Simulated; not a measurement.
# Molecular dynamics of Rb11Lu4O12, charge -1

Input:

```yaml
crystal:
  lattice:
    - [7.795813, 0.0, 0.0]
    - [0.0, 7.317263, 0.0]
    - [-0.799014, 0.0, 11.633174]
  atoms:
    - { symbol: Rb, position: [0.1413866, 0.3361072, 0.5779749] }
    - { symbol: Rb, position: [0.5663223, 0.621955, 0.6570856] }
    - { symbol: Rb, position: [0.1246151, 0.8049783, 0.6897989] }
    - { symbol: Rb, position: [0.4336777, 0.121955, 0.8429144] }
    - { symbol: Rb, position: [0.8586134, 0.8361072, 0.9220251] }
    - { symbol: Rb, position: [0.1413866, 0.1638928, 0.0779749] }
    - { symbol: Rb, position: [0.5663223, 0.878045, 0.1570856] }
    - { symbol: Rb, position: [0.1246151, 0.6950217, 0.1897989] }
    - { symbol: Rb, position: [0.8753849, 0.1950217, 0.3102011] }
    - { symbol: Rb, position: [0.4336777, 0.378045, 0.3429144] }
    - { symbol: Rb, position: [0.8586134, 0.6638928, 0.4220251] }
    - { symbol: Lu, position: [0.6584662, 0.087968, 0.5683795] }
    - { symbol: Lu, position: [0.3415338, 0.587968, 0.9316205] }
    - { symbol: Lu, position: [0.6584662, 0.412032, 0.0683795] }
    - { symbol: Lu, position: [0.3415338, 0.912032, 0.4316205] }
    - { symbol: O, position: [0.7529367, 0.349726, 0.5462658] }
    - { symbol: O, position: [0.3891746, 0.0511238, 0.5921369] }
    - { symbol: O, position: [0.8012617, 0.9450375, 0.6928983] }
    - { symbol: O, position: [0.1987383, 0.4450375, 0.8071017] }
    - { symbol: O, position: [0.6108254, 0.5511238, 0.9078631] }
    - { symbol: O, position: [0.2470633, 0.849726, 0.9537342] }
    - { symbol: O, position: [0.7529367, 0.150274, 0.0462658] }
    - { symbol: O, position: [0.3891746, 0.4488762, 0.0921369] }
    - { symbol: O, position: [0.8012617, 0.5549625, 0.1928983] }
    - { symbol: O, position: [0.1987383, 0.0549625, 0.3071017] }
    - { symbol: O, position: [0.6108254, 0.9488762, 0.4078631] }
    - { symbol: O, position: [0.2470633, 0.650274, 0.4537342] }
total_charge: -1
basis:
  ecutwfc: 420.0
kpoints:
  mp_grid: { grid: [1, 1, 1] }
hamiltonian:
  xc: pbe
scf:
  occupations: { method: fermi_dirac, width: 0.05 }
  lower_state_search: "off"
md:
  timestep: 1.5
  n_steps: 400
  ensemble: nvt_nose_hoover
  temperature: 1500.0
  initial_velocities: maxwell_boltzmann
  seed: 550896
  nose_hoover: { tau: 200.0, chain_length: 3 }
```

Launched with:

```bash
$ dft run input.yaml --threads 2 --pin off --max-ram 5120MiB --backend cpu --events-out ev --progress --plain --runs-dir out
```

It starts from an unrelaxed structure (largest force component 0.96 eV/Å).

Output, in part (step lines):

```
md step     0: t =     0.00 fs  T =  1500.0 K  F+E_penalty+E_count = -101695.50382254 eV  E_kin = 5.041140 eV  conserved = -101690.46268258 eV  (16 SCF iters)
md step     1: t =     1.50 fs  T =  1491.9 K  F+E_penalty+E_count = -101695.47656738 eV  E_kin = 5.014042 eV  conserved = -101690.46252576 eV  (11 SCF iters)
md step     2: t =     3.00 fs  T =  1471.7 K  F+E_penalty+E_count = -101695.40834265 eV  E_kin = 4.946136 eV  conserved = -101690.46221086 eV  (11 SCF iters)
md step     3: t =     4.50 fs  T =  1440.9 K  F+E_penalty+E_count = -101695.30417576 eV  E_kin = 4.842451 eV  conserved = -101690.46174411 eV  (11 SCF iters)
md step     4: t =     6.00 fs  T =  1401.6 K  F+E_penalty+E_count = -101695.17152336 eV  E_kin = 4.710431 eV  conserved = -101690.46114695 eV  (11 SCF iters)
md step     5: t =     7.50 fs  T =  1356.7 K  F+E_penalty+E_count = -101695.01988940 eV  E_kin = 4.559551 eV  conserved = -101690.46046241 eV  (5 SCF iters)
md step     6: t =     9.00 fs  T =  1309.4 K  F+E_penalty+E_count = -101694.86011799 eV  E_kin = 4.400601 eV  conserved = -101690.45975626 eV  (4 SCF iters)
md step     7: t =    10.50 fs  T =  1263.0 K  F+E_penalty+E_count = -101694.70335091 eV  E_kin = 4.244653 eV  conserved = -101690.45911014 eV  (4 SCF iters)
[... lines left out ...]
md step   400: t =   600.00 fs  T =  1232.8 K  F+E_penalty+E_count = -101690.68281762 eV  E_kin = 4.143156 eV  conserved = -101690.45751644 eV  (11 SCF iters)
```

The steps, from the saved trajectory:

| time (fs) | T (K) | potential energy less start (eV) | conserved less start (meV/atom) |
| --- | --- | --- | --- |
| 0.0 | 1500 | 0.000 | 0.00 |
| 19.5 | 1111 | 1.314 | 0.12 |
| 39.0 | 803 | 2.368 | 0.14 |
| 58.5 | 754 | 2.565 | 0.08 |
| 78.0 | 553 | 3.295 | 0.12 |
| 97.5 | 650 | 3.040 | 0.12 |
| 117.0 | 934 | 2.214 | 0.05 |
| 136.5 | 1102 | 1.819 | 0.05 |
| 156.0 | 1184 | 1.757 | 0.13 |
| 175.5 | 1276 | 1.664 | 0.09 |
| 195.0 | 1135 | 2.324 | 0.10 |
| 214.5 | 903 | 3.245 | 0.15 |
| 234.0 | 947 | 3.213 | 0.13 |
| 253.5 | 851 | 3.653 | 0.16 |
| 273.0 | 922 | 3.518 | 0.16 |
| 292.5 | 1050 | 3.211 | 0.18 |
| 312.0 | 1206 | 2.814 | 0.11 |
| 331.5 | 956 | 3.776 | 0.20 |
| 351.0 | 1084 | 3.463 | 0.13 |
| 370.5 | 1128 | 3.441 | 0.17 |
| 390.0 | 1191 | 3.380 | 0.17 |
| 409.5 | 1301 | 3.157 | 0.12 |
| 429.0 | 1325 | 3.235 | 0.18 |
| 448.5 | 1468 | 2.920 | 0.19 |
| 468.0 | 1595 | 2.666 | 0.14 |
| 487.5 | 1535 | 3.021 | 0.13 |
| 507.0 | 1292 | 3.973 | 0.22 |
| 526.5 | 1051 | 4.904 | 0.24 |
| 546.0 | 1034 | 5.069 | 0.19 |
| 565.5 | 1220 | 4.579 | 0.14 |
| 585.0 | 1236 | 4.683 | 0.18 |

The run went to its last step. The conserved energy stayed within 0.26 meV per atom of its start (net change 0.19 meV per atom), so the integration is sound. The mean temperature of the second half is 17 % below the set value. A run of 0.6 ps of so small a system gives no equilibrium averages. Limits of this set-up: coarse k mesh, charged cell in a uniform background, uncorrected.

Mean squared displacements from the first frame to the last, about the centre of mass: Rb 0.93 Å², Lu 0.22 Å², O 0.41 Å².

Last frame:

```xyz
27
Lattice="7.7958 0.0000 0.0000 0.0000 7.3173 0.0000 -0.7990 0.0000 11.6332" Properties=species:S:1:pos:R:3
Rb 0.991 2.104 6.791
Rb 4.391 4.176 8.286
Rb -0.032 5.020 7.784
Rb 2.700 0.133 9.647
Rb 6.679 8.235 10.709
Rb 1.272 1.353 1.586
Rb 4.569 5.995 1.750
Rb 0.457 5.451 2.529
Rb 6.146 1.325 3.095
Rb 2.707 3.130 4.442
Rb 5.920 4.569 4.537
Lu 5.248 0.412 6.353
Lu 1.569 4.409 10.987
Lu 4.957 3.019 0.329
Lu 2.316 6.802 5.147
O 5.284 2.509 5.946
O 3.185 0.544 6.898
O 5.941 6.906 8.094
O 0.904 2.995 9.703
O 3.437 4.567 10.614
O 0.709 6.418 11.506
O 5.072 1.023 -0.040
O 3.052 3.761 1.432
O 6.295 3.690 1.883
O 1.070 0.957 4.254
O 4.583 6.392 4.635
O 1.404 5.033 5.624
```

Run time: 10 min on 2 threads of AMD EPYC 9R45 96-Core Processor (Zen 5), on a shared host, peak memory 0.79 GiB.
